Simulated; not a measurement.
GaPPt5:

```
CELL_PARAMETERS angstrom
3.91763 0.00000 0.00000
0.00000 3.91763 0.00000
0.00000 0.00000 6.88460
ATOMIC_POSITIONS crystal
Pt 0.00000 0.00000 0.00000
Pt 0.50000 0.00000 0.71008
Pt 0.50000 0.00000 0.28992
Pt 0.00000 0.50000 0.71008
Pt 0.00000 0.50000 0.28992
Ga 0.50000 0.50000 0.00000
P 0.00000 0.00000 0.50000
```

The cell comes from a database or a generator and needn't be the stable form of this composition.

```yaml
Program: an electronic-structure code
Task: relaxation of cell and atoms
Functional: PBEsol
Potentials_or_basis: built-in PAW
Cutoff: "420 eV (not typed: the program's choice for these potentials)"
k_mesh: 7 × 7 × 4
Occupations: fermi-dirac, width 0.05 eV
Spin: no spin polarisation
```

At the start: volume 15.09 Å³/atom.

**Question.** How do energy, volume and symmetry change on relaxing?

**Answer.** It ends after 5 steps and the volume is 14.87 Å³/atom (-1.5 %); space group P4/mmm (No. 123, to 0.05 Å).

Step by step:
```
step  energy change (eV)  largest force (eV/Å)  volume (Å³)
   1              0.0000                0.0649       105.66
   2             -0.0183                0.0373       104.20
   3             -0.0187                0.0134       104.09
   4             -0.0187                0.0011       104.09
   5             -0.0181                0.0011       104.09
```

Final structure:
```xyz
7
Lattice="3.8974 0.0000 0.0000 0.0000 3.8974 0.0000 0.0000 0.0000 6.8528" Properties=species:S:1:pos:R:3 pbc="T T T"
Pt    0.0000    0.0000    0.0000
Pt    1.9487    0.0000    4.8615
Pt    1.9487    0.0000    1.9913
Pt    0.0000    1.9487    4.8615
Pt    0.0000    1.9487    1.9913
Ga    1.9487    1.9487    0.0000
P     0.0000    0.0000    3.4264
```

Caveat: the plane-wave basis is chosen anew once the cell has moved, so the energies of steps on either side of that aren't comparable; the PAW data sets come from PBE, with cores solved anew for the run's functional, which leaves a small shift of forces and pressure.

Cost: the PBEsol cell relaxation behind this (7 atoms in its input) took 19 s of wall time on 4 threads of Arm Neoverse V2, with a peak memory of 0.57 GiB. Command: `dft run input.yaml --threads 4 --pin off --max-ram 11264MiB --backend cpu --events-out ev --progress --plain --runs-dir out`. The host was shared with other jobs. The program was a development build.
